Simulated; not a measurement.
# C₂H₉GaSi: one molecule under many settings

Aim: run C₂H₉GaSi under a spread of inputs, and see what each costs and gives.

The runs use an electronic-structure code, Gaussian basis; the settings change from run to run.

### 1 The molecule

The geometry comes from an earlier relaxation with PBE0-D4 in a triple-zeta def2 set; it is a stationary point, not always the lowest conformer.

SMILES `[CH3][Ga]([CH3])[SiH3]`, 13 atoms, charge 0, spin multiplicity 1.

Atoms are counted from 1 here; the program's logs count them from 0.

Bond lengths: C1–Ga2 1.975 Å, C1–H5 1.093 Å, C1–H6 1.094 Å, C1–H7 1.091 Å, Ga2–C3 1.975 Å, Ga2–Si4 2.426 Å, C3–H8 1.096 Å, C3–H9 1.092 Å, C3–H10 1.092 Å, Si4–H11 1.491 Å, Si4–H12 1.494 Å, Si4–H13 1.491 Å. Angles: Ga2–C1–H5 110.5°, Ga2–C1–H6 109.8°, Ga2–C1–H7 112.5°, H5–C1–H6 106.7°, H5–C1–H7 108.9°, H6–C1–H7 108.4°, C1–Ga2–C3 120.6°, C1–Ga2–Si4 119.3°, C3–Ga2–Si4 120.1°, Ga2–C3–H8 108.8°, Ga2–C3–H9 112.0°, Ga2–C3–H10 111.9°, H8–C3–H9 107.1°, H8–C3–H10 107.6°, H9–C3–H10 109.2°, Ga2–Si4–H11 112.9°, Ga2–Si4–H12 109.9°, Ga2–Si4–H13 112.9° and more.

Geometry (Å):

```xyz
13
C2H9GaSi
C     0.1018    1.6616   -1.2225
Ga    0.1483    0.1218    0.0134
C     1.3579    0.1222    1.5741
Si   -1.3635   -1.7404   -0.3521
H     0.2150    1.3260   -2.2568
H    -0.8712    2.1585   -1.1584
H     0.8786    2.3958   -1.0029
H     0.8042    0.4796    2.4494
H     1.7207   -0.8799    1.8104
H     2.2105    0.7883    1.4279
H    -1.6962   -1.9435   -1.7917
H    -2.6554   -1.4925    0.3559
H    -0.8301   -3.0323    0.1680
```

### 2 B97/6-31G

This run has atoms shaken by 0.15 Å, a grid of angular degree 47.

Input file in.yaml:

```yaml
crystal:
  periodic: [false, false, false]
  atoms:
    - {symbol: C, position_ang: [-0.030096, 1.486454, -1.217514]}
    - {symbol: Ga, position_ang: [0.255878, 0.051600, 0.000041]}
    - {symbol: C, position_ang: [1.496662, 0.151814, 1.537455]}
    - {symbol: Si, position_ang: [-1.082389, -1.695821, -0.618596]}
    - {symbol: H, position_ang: [0.321913, 1.224408, -2.225529]}
    - {symbol: H, position_ang: [-0.858480, 1.972149, -1.143728]}
    - {symbol: H, position_ang: [0.672440, 2.371145, -0.938597]}
    - {symbol: H, position_ang: [0.561223, 0.254872, 2.515694]}
    - {symbol: H, position_ang: [1.876753, -0.835992, 1.572504]}
    - {symbol: H, position_ang: [1.947465, 0.739492, 1.517987]}
    - {symbol: H, position_ang: [-1.706514, -2.196107, -1.790064]}
    - {symbol: H, position_ang: [-2.586925, -1.363329, 0.303122]}
    - {symbol: H, position_ang: [-0.920741, -3.216458, 0.147805]}
basis:
  gaussian: {orbitals: 6-31G, final_grid: {core_spheres: 20, valence_spheres: 16, degree: 47}}
hamiltonian: {xc: {name: B97}}
output: {forces: true}
```

On the command line:

```console
$ dft run in.yaml --threads 4 --pin off --events-out ev --progress --plain --max-ram 10444MiB
```

Standard output, shortened:

```text
Functional definition: B97
  name "B97"
  cite "Becke, J. Chem. Phys. 107, 8554 (1997) doi:10.1063/1.475007"
[...]
      + integral(e_c_pw_opposite_spin*poly(b97_u_opposite, cos0, cos1, cos2))
932 factors; integrals over basis functions are off by at most 2.6e-4 eV
[...]
mean field -62454.38462504 eV, -2295.1563018677 hartree, gradient 3.0e-5 eV, S^2 0.000000; 0 other end points of the search recorded, 0 dependent functions left out
[...]
reference -62454.38465656 eV, -2295.1563030263 hartree; 33, 33 occupied and 45, 45 virtual orbitals, 932 factors
Total energy: -62454.38465656 eV, -2295.1563030263 hartree
Atom 0 at    -0.030096     1.486454    -1.217514 Å, force     7.357685    -0.026960    -0.118756 eV/Å
Atom 1 at     0.255878     0.051600     0.000041 Å, force     0.980797     0.741386     0.433848 eV/Å
Atom 2 at     1.496662     0.151814     1.537455 Å, force   -27.247196   -29.144844     2.582034 eV/Å
Atom 3 at    -1.082389    -1.695821    -0.618596 Å, force    -2.509716    -3.085504     3.901096 eV/Å
Atom 4 at     0.321913     1.224408    -2.225529 Å, force    -0.673682    -0.030289    -0.094199 eV/Å
Atom 5 at    -0.858480     1.972149    -1.143728 Å, force    -6.292074     2.565384    -0.216558 eV/Å
Atom 6 at     0.672440     2.371145    -0.938597 Å, force    -0.383291    -1.306669    -0.217148 eV/Å
Atom 7 at     0.561223     0.254872     2.515694 Å, force     3.148296    -0.305438    -2.680642 eV/Å
Atom 8 at     1.876753    -0.835992     1.572504 Å, force     0.833114    -0.822734     0.751522 eV/Å
Atom 9 at     1.947465     0.739492     1.517987 Å, force    23.146332    29.826077    -0.519971 eV/Å
Atom 10 at    -1.706514    -2.196107    -1.790064 Å, force    -0.463005    -0.102197    -1.874464 eV/Å
Atom 11 at    -2.586925    -1.363329     0.303122 Å, force     1.922647    -0.118366    -1.147636 eV/Å
Atom 12 at    -0.920741    -3.216458     0.147805 Å, force     0.180095     1.810155    -0.799126 eV/Å
Dipole moment:     0.373728     0.388461    -0.075177 e Å
```

Run time: 2.9 s. Hardware: 4 threads of Arm Neoverse V1, shared host.

Largest force 39.981 eV/Å, dipole 2.61 D.

### 3 HSE06/aug-cc-pVTZ

Input file in.yaml:

```yaml
crystal:
  periodic: [false, false, false]
  atoms:
    - {symbol: C, position_ang: [0.101813, 1.661550, -1.222495]}
    - {symbol: Ga, position_ang: [0.148301, 0.121785, 0.013449]}
    - {symbol: C, position_ang: [1.357902, 0.122179, 1.574120]}
    - {symbol: Si, position_ang: [-1.363495, -1.740356, -0.352137]}
    - {symbol: H, position_ang: [0.215021, 1.326006, -2.256836]}
    - {symbol: H, position_ang: [-0.871177, 2.158459, -1.158409]}
    - {symbol: H, position_ang: [0.878584, 2.395802, -1.002861]}
    - {symbol: H, position_ang: [0.804221, 0.479628, 2.449355]}
    - {symbol: H, position_ang: [1.720658, -0.879877, 1.810362]}
    - {symbol: H, position_ang: [2.210480, 0.788349, 1.427907]}
    - {symbol: H, position_ang: [-1.696235, -1.943536, -1.791699]}
    - {symbol: H, position_ang: [-2.655393, -1.492453, 0.355915]}
    - {symbol: H, position_ang: [-0.830085, -3.032337, 0.168029]}
basis:
  gaussian: {orbitals: aug-cc-pVTZ}
hamiltonian: {xc: {name: HSE06}}
```

Same command.

Standard output, shortened:

```text
Functional definition: HSE06
  name "HSE06"
  cite "Heyd, Scuseria & Ernzerhof, J. Chem. Phys. 118, 8207 (2003) doi:10.1063/1.1564060"
  cite "Krukau, Vydrov, Izmaylov & Scuseria, J. Chem. Phys. 125, 224106 (2006) doi:10.1063/1.2404663"
  cite "Heyd & Scuseria, J. Chem. Phys. 120, 7274 (2004) doi:10.1063/1.1668634"
  cite "Ernzerhof & Perdew, J. Chem. Phys. 109, 3313 (1998) doi:10.1063/1.476928"
  cite "Perdew, Burke & Ernzerhof, Phys. Rev. Lett. 77, 3865 (1996) doi:10.1103/PhysRevLett.77.3865"
  parent pbe
[...]
  # The whole range is PBE's own exchange, as in plane waves. The composition of these papers is wPBEh.
[...]
1803 factors; their error is unknown
185 factors; integrals over basis functions are off by at most 1.5e-6 eV
[...]
mean field -62465.30185875 eV, -2295.5575028069 hartree, gradient 3.8e-5 eV, S^2 0.000000; 0 other end points of the search recorded, 0 dependent functions left out
reference -62465.30193954 eV, -2295.5575057757 hartree; 33, 33 occupied and 375, 375 virtual orbitals, 1803 factors
Total energy: -62465.30193954 eV, -2295.5575057757 hartree
```

Run time: 12 s. Hardware: 4 threads of Arm Neoverse V1, shared host; peak memory 1.4 GiB.

### 4 r2SCAN0/6-31G*

This run has unrestricted orbitals, atoms shaken by 0.03 Å, D3(BJ) dispersion, the search for lower states set to off.

Input file in.yaml:

```yaml
crystal:
  periodic: [false, false, false]
  atoms:
    - {symbol: C, position_ang: [0.104154, 1.630566, -1.197420]}
    - {symbol: Ga, position_ang: [0.168829, 0.101918, -0.027751]}
    - {symbol: C, position_ang: [1.356058, 0.080272, 1.534733]}
    - {symbol: Si, position_ang: [-1.418790, -1.773057, -0.340481]}
    - {symbol: H, position_ang: [0.246465, 1.323178, -2.244060]}
    - {symbol: H, position_ang: [-0.903577, 2.136253, -1.166057]}
    - {symbol: H, position_ang: [0.873638, 2.406683, -1.028342]}
    - {symbol: H, position_ang: [0.865486, 0.482280, 2.440714]}
    - {symbol: H, position_ang: [1.747682, -0.897083, 1.788656]}
    - {symbol: H, position_ang: [2.187202, 0.810098, 1.441042]}
    - {symbol: H, position_ang: [-1.699299, -1.901283, -1.841080]}
    - {symbol: H, position_ang: [-2.583304, -1.546739, 0.401746]}
    - {symbol: H, position_ang: [-0.841129, -3.028928, 0.179552]}
basis:
  gaussian: {orbitals: "6-31G*"}
magnetization: {spin_polarized: true, initial_magnetization: 0}
hamiltonian: {xc: {name: r2SCAN0}, dispersion: d3bj}
scf: {lower_state_search: off}
output: {forces: true}
```

Same command.

Standard output, shortened:

```text
Warning: the engine holds no damping parameters fitted to this dispersion correction and functional, so the run takes those fitted to r2scan0 beside the three-body term, which d3bj leaves out (hamiltonian.dispersion, under Limitations)
Functional definition: r2SCAN0
  name "r2SCAN0"
  cite "Bursch, Neugebauer, Ehlert & Grimme, J. Chem. Phys. 156, 134105 (2022) doi:10.1063/5.0086040"
  cite "Furness, Kaplan, Ning, Perdew & Sun, J. Phys. Chem. Lett. 11, 8208 (2020) doi:10.1021/acs.jpclett.0c02405"
  cite "Furness, Kaplan, Ning, Perdew & Sun, J. Phys. Chem. Lett. 11, 9248 (2020) doi:10.1021/acs.jpclett.0c03077"
  parent r2scan
[...]
1048 factors; integrals over basis functions are off by at most 8.4e-4 eV
[...]
mean field -62464.66660715 eV, -2295.5341577410 hartree, gradient 3.0e-6 eV, S^2 0.000000; 0 other end points of the search recorded, 0 dependent functions left out
[...]
reference -62464.66661944 eV, -2295.5341581928 hartree; 33, 33 occupied and 69, 69 virtual orbitals, 1048 factors
[...]
Atom 3 at    -1.418790    -1.773057    -0.340481 Å, force     2.117926     0.346721    -1.626612 eV/Å
Atom 4 at     0.246465     1.323178    -2.244060 Å, force    -0.178532    -0.064689     0.164306 eV/Å
Atom 5 at    -0.903577     2.136253    -1.166057 Å, force     0.927881    -0.522227     0.028228 eV/Å
Atom 6 at     0.873638     2.406683    -1.028342 Å, force    -0.356428    -0.361908     0.221787 eV/Å
Atom 7 at     0.865486     0.482280     2.440714 Å, force    -0.325691    -0.424772    -0.324527 eV/Å
Atom 8 at     1.747682    -0.897083     1.788656 Å, force     0.120182    -0.194002     0.025370 eV/Å
Atom 9 at     2.187202     0.810098     1.441042 Å, force    -0.154908    -0.606381    -0.337859 eV/Å
Atom 10 at    -1.699299    -1.901283    -1.841080 Å, force    -0.083338    -0.115319     0.791412 eV/Å
Atom 11 at    -2.583304    -1.546739     0.401746 Å, force    -1.770615     0.323767     0.850402 eV/Å
Atom 12 at    -0.841129    -3.028928     0.179552 Å, force     0.048427    -0.245354    -0.076328 eV/Å
Dipole moment:     0.114603     0.190589     0.020512 e Å
Checks for a lower state left out: stability, starts, cluster_reference, orbital_swaps, neighbouring_geometries, increment
```

It took 4.1 s on 4 threads of Arm Neoverse V1, shared host.

Largest force 2.693 eV/Å, dipole 1.07 D, ⟨S²⟩ 0.000.

### 5 LC-wPBE/pcseg-2

Options: density fitting with cc-pVTZ-jkfit.

Input file in.yaml:

```yaml
crystal:
  periodic: [false, false, false]
  atoms:
    - {symbol: C, position_ang: [0.101813, 1.661550, -1.222495]}
    - {symbol: Ga, position_ang: [0.148301, 0.121785, 0.013449]}
    - {symbol: C, position_ang: [1.357902, 0.122179, 1.574120]}
    - {symbol: Si, position_ang: [-1.363495, -1.740356, -0.352137]}
    - {symbol: H, position_ang: [0.215021, 1.326006, -2.256836]}
    - {symbol: H, position_ang: [-0.871177, 2.158459, -1.158409]}
    - {symbol: H, position_ang: [0.878584, 2.395802, -1.002861]}
    - {symbol: H, position_ang: [0.804221, 0.479628, 2.449355]}
    - {symbol: H, position_ang: [1.720658, -0.879877, 1.810362]}
    - {symbol: H, position_ang: [2.210480, 0.788349, 1.427907]}
    - {symbol: H, position_ang: [-1.696235, -1.943536, -1.791699]}
    - {symbol: H, position_ang: [-2.655393, -1.492453, 0.355915]}
    - {symbol: H, position_ang: [-0.830085, -3.032337, 0.168029]}
basis:
  gaussian: {orbitals: pcseg-2, fitting: {mean_field: cc-pVTZ-jkfit}}
hamiltonian: {xc: {name: LC-wPBE}}
output: {forces: true}
```

The command is unchanged.

Standard output, shortened:

```text
Functional definition: LC-wPBE
  name "LC-wPBE"
  cite "Vydrov & Scuseria, J. Chem. Phys. 125, 234109 (2006) doi:10.1063/1.2409292"
  cite "Heyd & Scuseria, J. Chem. Phys. 120, 7274 (2004) doi:10.1063/1.1668634"
  cite "Ernzerhof & Perdew, J. Chem. Phys. 109, 3313 (1998) doi:10.1063/1.476928"
  cite "Perdew, Burke & Ernzerhof, Phys. Rev. Lett. 77, 3865 (1996) doi:10.1103/PhysRevLett.77.3865"
  parent pbe
[...]
756 factors; integrals over basis functions are off by at most 8.2e-1 eV
756 factors; integrals over basis functions are off by at most 4.8e-5 eV
[...]
mean field -62468.61171088 eV, -2295.6791376291 hartree, gradient 4.1e-5 eV, S^2 0.000000; 0 other end points of the search recorded, 0 dependent functions left out
[...]
reference -62468.61171089 eV, -2295.6791376295 hartree; 33, 33 occupied and 230, 230 virtual orbitals, 756 factors
[...]
Atom 3 at    -1.363495    -1.740356    -0.352137 Å, force     0.014135     0.044048     0.020166 eV/Å
Atom 4 at     0.215021     1.326006    -2.256836 Å, force    -0.003519     0.030562     0.079317 eV/Å
Atom 5 at    -0.871177     2.158459    -1.158409 Å, force     0.079959    -0.036110    -0.004659 eV/Å
Atom 6 at     0.878584     2.395802    -1.002861 Å, force    -0.060694    -0.052118    -0.020193 eV/Å
Atom 7 at     0.804221     0.479628     2.449355 Å, force     0.051437    -0.030800    -0.071965 eV/Å
Atom 8 at     1.720658    -0.879877     1.810362 Å, force    -0.020808     0.075466    -0.016921 eV/Å
Atom 9 at     2.210480     0.788349     1.427907 Å, force    -0.063479    -0.056251     0.015289 eV/Å
Atom 10 at    -1.696235    -1.943536    -1.791699 Å, force     0.037325     0.024771     0.103091 eV/Å
Atom 11 at    -2.655393    -1.492453     0.355915 Å, force     0.100489    -0.009928    -0.049300 eV/Å
Atom 12 at    -0.830085    -3.032337     0.168029 Å, force    -0.025924     0.102664    -0.037845 eV/Å
Dipole moment:     0.148149     0.176254     0.032058 e Å
```

It took 4.2 s on 4 threads of Arm Neoverse V1, shared host; peak memory 0.71 GiB.

Largest force 0.234 eV/Å, dipole 1.12 D.

### 6 wB97M-V/def2-SVPD

This run has a grid of angular degree 47.

in.yaml: that of step 5 with these lines changed.

```diff
@@ -17,4 +17,4 @@
 basis:
-  gaussian: {orbitals: pcseg-2, fitting: {mean_field: cc-pVTZ-jkfit}}
-hamiltonian: {xc: {name: LC-wPBE}}
+  gaussian: {orbitals: def2-SVPD, final_grid: {core_spheres: 20, valence_spheres: 16, degree: 47}}
+hamiltonian: {xc: {name: wB97M-V}}
 output: {forces: true}
```

Launched as before.

Standard output, shortened:

```text
Functional definition: wB97M-V
  name "wB97M-V"
  cite "Mardirossian & Head-Gordon, J. Chem. Phys. 144, 214110 (2016) doi:10.1063/1.4952647"
  cite "Becke, J. Chem. Phys. 107, 8554 (1997) doi:10.1063/1.475007"
  cite "Vydrov & Van Voorhis, J. Chem. Phys. 133, 244103 (2010) doi:10.1063/1.3521275"
  # Of w^i u^j: cxij and so on, Table III.
[...]
  gx(w, u) = 1 - cx + cx01*u + cx10*w
  gss(w, u) = css00 + css04*u^4 + css10*w + css20*w^2 + css43*w^4*u^3
  gos(w, u) = cos00 + cos10*w + (cos20 + cos21*u)*w^2 + (cos60 + cos61*u)*w^6
[...]
      + integral(e_c_pw_mod_opposite_spin*gos(b97_w_opposite, b97_u_opposite)) + vv10(b, c)
1706 factors; integrals over basis functions are off by at most 1.2e-3 eV
658 factors; integrals over basis functions are off by at most 4.0e-6 eV
[...]
Atom 3 at    -1.363495    -1.740356    -0.352137 Å, force     0.044851     0.068468     0.020582 eV/Å
Atom 4 at     0.215021     1.326006    -2.256836 Å, force     0.019250    -0.048118    -0.224945 eV/Å
Atom 5 at    -0.871177     2.158459    -1.158409 Å, force    -0.194475     0.112021    -0.003297 eV/Å
Atom 6 at     0.878584     2.395802    -1.002861 Å, force     0.153601     0.175563     0.026292 eV/Å
Atom 7 at     0.804221     0.479628     2.449355 Å, force    -0.093505     0.068314     0.186588 eV/Å
Atom 8 at     1.720658    -0.879877     1.810362 Å, force     0.088216    -0.207621     0.073409 eV/Å
Atom 9 at     2.210480     0.788349     1.427907 Å, force     0.187699     0.137479    -0.004055 eV/Å
Atom 10 at    -1.696235    -1.943536    -1.791699 Å, force     0.004371     0.007483    -0.005556 eV/Å
Atom 11 at    -2.655393    -1.492453     0.355915 Å, force    -0.000770     0.003214     0.002485 eV/Å
Atom 12 at    -0.830085    -3.032337     0.168029 Å, force     0.008351     0.002343     0.003847 eV/Å
Dipole moment:     0.143568     0.170685     0.030883 e Å
```

Run time: 12 s. Hardware: 4 threads of Arm Neoverse V1, shared host; peak memory 0.72 GiB.

Largest force 0.351 eV/Å, dipole 1.08 D.

(Part 1 of 2 ends here.)
